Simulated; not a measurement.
# CH₇Al₂B: one molecule under many settings, part 2 of 2

Gaussian basis; the settings change from run to run. The steps go on from the part before.

### 9 PBE0/cc-pVTZ-DK

Set apart from the defaults: unrestricted orbitals, coordinates scaled by 1.12, a grid of angular degree 47, the search for lower states set to full.

Input file in.yaml:

```yaml
crystal:
  periodic: [false, false, false]
  atoms:
    - {symbol: B, position_ang: [-2.043108, 2.640129, -0.162400]}
    - {symbol: Al, position_ang: [0.090510, 1.772826, -0.659920]}
    - {symbol: Al, position_ang: [0.587949, -1.096827, -0.762453]}
    - {symbol: C, position_ang: [1.174358, -2.306663, 0.974671]}
    - {symbol: H, position_ang: [-2.977941, 2.862270, -1.104331]}
    - {symbol: H, position_ang: [-2.454796, 2.876716, 1.096904]}
    - {symbol: H, position_ang: [1.441326, 2.909486, -0.980455]}
    - {symbol: H, position_ang: [0.389429, -1.978415, -2.311102]}
    - {symbol: H, position_ang: [1.349327, -1.666134, 2.001295]}
    - {symbol: H, position_ang: [2.205025, -2.926528, 0.731095]}
    - {symbol: H, position_ang: [0.311166, -3.150701, 1.199768]}
basis:
  gaussian: {orbitals: cc-pVTZ-DK, final_grid: {core_spheres: 20, valence_spheres: 16, degree: 47}}
magnetization: {spin_polarized: true, initial_magnetization: 0}
hamiltonian: {xc: {name: PBE0}}
scf: {lower_state_search: full}
output: {forces: true}
```

The run is started by

```sh
> dft run in.yaml --threads 2 --pin off --events-out ev --progress --plain --max-ram 4352MiB
```

What it wrote:

```text
Functional definition: PBE0
  name "PBE0"
  cite "Adamo & Barone, J. Chem. Phys. 110, 6158 (1999) doi:10.1063/1.478522"
  cite "Perdew, Burke & Ernzerhof, Phys. Rev. Lett. 77, 3865 (1996) doi:10.1103/PhysRevLett.77.3865"
  parent pbe
  parameter a = 0.25
  parameter kappa = 0.804
  parameter beta = 0.06672455060314922
  exchange = (1 - a)*pbe_x(kappa = kappa, mu = beta*pi^2/3) + a*exact_x
  correlation = pbe_c(beta = beta)
1381 factors; their error is unknown
mean field evaluation 1: about -15028.1078 eV, gradient 3.3e1 eV
mean field evaluation 2: about -15021.1161 eV, gradient 4.3e1 eV
mean field evaluation 4: about -15033.9078 eV, gradient 2.0e0 eV
mean field evaluation 8: about -15034.0374 eV, gradient 4.4e-2 eV
mean field evaluation 16: about -15028.1985 eV, gradient 3.3e1 eV
mean field -15034.03735932 eV, -552.4906825186 hartree, gradient 4.6e-5 eV, S^2 0.000000; 1 other end points of the search recorded, 0 dependent functions left out
the calculation of the forces begins
reference -15034.03740523 eV, -552.4906842058 hartree; 22, 22 occupied and 204, 204 virtual orbitals, 1381 factors
Total energy: -15034.03740523 eV, -552.4906842058 hartree
Relativity: scalar
Atom 0 at    -2.043108     2.640129    -0.162400 Å, force    -0.940276     0.202673     0.220932 eV/Å
Atom 1 at     0.090510     1.772826    -0.659920 Å, force    -0.049843     0.477247     0.032874 eV/Å
Atom 2 at     0.587949    -1.096827    -0.762453 Å, force     0.183845    -0.799387     0.290452 eV/Å
Atom 3 at     1.174358    -2.306663     0.974671 Å, force     0.289165    -0.893496     0.834747 eV/Å
Atom 4 at    -2.977941     2.862270    -1.104331 Å, force     1.699500    -0.395523     1.658146 eV/Å
Atom 5 at    -2.454796     2.876716     1.096904 Å, force     0.773000    -0.421093    -2.239441 eV/Å
Atom 6 at     1.441326     2.909486    -0.980455 Å, force    -1.277034    -1.060029     0.300205 eV/Å
Atom 7 at     0.389429    -1.978415    -2.311102 Å, force     0.193157     0.813273     1.467973 eV/Å
Atom 8 at     1.349327    -1.666134     2.001295 Å, force    -0.450161    -1.628636    -2.641975 eV/Å
Atom 9 at     2.205025    -2.926528     0.731095 Å, force    -2.594959     1.574218     0.627539 eV/Å
Atom 10 at     0.311166    -3.150701     1.199768 Å, force     2.173606     2.130753    -0.551451 eV/Å
Dipole moment:     0.002670    -0.037145     0.095746 e Å
```

It took 14 s on 2 threads of Arm Neoverse V1, shared host; peak memory 0.74 GiB.

Largest force 3.136 eV/Å, dipole 0.49 D, ⟨S²⟩ 0.000.

### 10 r2SCAN/def2-mTZVP

Options: the search for lower states set to light.

Input file in.yaml:

```yaml
crystal:
  periodic: [false, false, false]
  atoms:
    - {symbol: B, position_ang: [-1.824203, 2.357258, -0.145000]}
    - {symbol: Al, position_ang: [0.080813, 1.582881, -0.589215]}
    - {symbol: Al, position_ang: [0.524955, -0.979309, -0.680762]}
    - {symbol: C, position_ang: [1.048534, -2.059520, 0.870242]}
    - {symbol: H, position_ang: [-2.658876, 2.555598, -0.986010]}
    - {symbol: H, position_ang: [-2.191782, 2.568496, 0.979378]}
    - {symbol: H, position_ang: [1.286898, 2.597756, -0.875406]}
    - {symbol: H, position_ang: [0.347705, -1.766442, -2.063484]}
    - {symbol: H, position_ang: [1.204756, -1.487620, 1.786870]}
    - {symbol: H, position_ang: [1.968772, -2.612971, 0.652764]}
    - {symbol: H, position_ang: [0.277827, -2.813125, 1.071221]}
basis:
  gaussian: {orbitals: def2-mTZVP}
hamiltonian: {xc: {name: r2SCAN}}
scf: {lower_state_search: light}
```

Launched as before.

What it wrote:

```text
Functional definition: r2SCAN
  name "r2SCAN"
  cite "Furness, Kaplan, Ning, Perdew & Sun, J. Phys. Chem. Lett. 11, 8208 (2020) doi:10.1021/acs.jpclett.0c02405"
  cite "Furness, Kaplan, Ning, Perdew & Sun, J. Phys. Chem. Lett. 11, 9248 (2020) doi:10.1021/acs.jpclett.0c03077"
  parent r2scan
  parameter k0 = 0.174
  parameter k1 = 0.065
  parameter a1 = 4.9479
  exchange = r2scan_x(k0 = k0, k1 = k1, a1 = a1)
  correlation = r2scan_c
1128 factors; their error is unknown
mean field evaluation 1: about -15006.8881 eV, gradient 6.3e1 eV
mean field evaluation 2: about -14990.3239 eV, gradient 8.6e1 eV
mean field evaluation 4: about -15016.9862 eV, gradient 5.1e0 eV
mean field evaluation 8: about -15017.0349 eV, gradient 3.5e-1 eV
mean field evaluation 16: about -15017.0352 eV, gradient 1.3e-5 eV
mean field -15017.03520249 eV, -551.8658647793 hartree, gradient 1.3e-5 eV, S^2 0.000000; 0 other end points of the search recorded, 0 dependent functions left out
reference -15017.03522069 eV, -551.8658654482 hartree; 22, 22 occupied and 81, 81 virtual orbitals, 1128 factors
Total energy: -15017.03522069 eV, -551.8658654482 hartree
```

Wall time 2.6 s (2 threads of Arm Neoverse V1, shared host); peak memory 0.45 GiB.

### 11 The runs in one table

| level | charge | multiplicity | geometry | functions | energy (eV) | time |
| --- | --- | --- | --- | --- | --- | --- |
| HSE06/6-31G* | 1 | 2 | relaxed | 82 | -15001.342 | 2.4 s |
| SVWN5/cc-pVDZ | 0 | 1 | relaxed | 99 | -14942.174 | 1.1 s |
| CAM-B3LYP/def2-SVPD | 0 | 3 | relaxed, point charge | 144 | -15010.389 | 13 s |
| CCSD(T)/def2-SVP | 0 | 1 | relaxed | 99 | -14983.877 | 2.1 min |
| PBEsol/cc-pVTZ | 0 | 1 | relaxed | 226 | -14974.145 | 3.1 s |
| CAM-B3LYP/cc-pVTZ | 0 | 1 | relaxed | 226 | -15019.558 | 9.5 s |
| RPBE/def2-SVP | 0 | 1 | relaxed | 99 | -15012.899 | 1.3 s |
| PBE0/cc-pVTZ-DK | 0 | 1 | scaled | 226 | -15034.037 | 14 s |
| r2SCAN/def2-mTZVP | 0 | 1 | relaxed | 103 | -15017.035 | 2.6 s |

### 12 Summary of results

What follows sums up all 2 parts.

| quantity | value |
| --- | --- |
| runs | 9 |
| quickest | SVWN5/cc-pVDZ, 1.1 s |
| slowest | CCSD(T)/def2-SVP, 2.1 min |
| spread of total energies, same state and geometry | 77.4 eV |
| dipole, same state and geometry | 1.06 to 1.15 D |

**Reading.** CCSD(T)/def2-SVP took 117 times as long as SVWN5/cc-pVDZ. The jobs differ in tasks and options as well as level. The totals spread over 77 eV; they can't be compared across methods or bases. At the PBE0-D4/def2-TZVP geometry and in the same state, runs without warnings or point charges leave forces up to 0.79 eV/Å (SVWN5/cc-pVDZ), against 3.1 eV/Å where the atoms were moved.
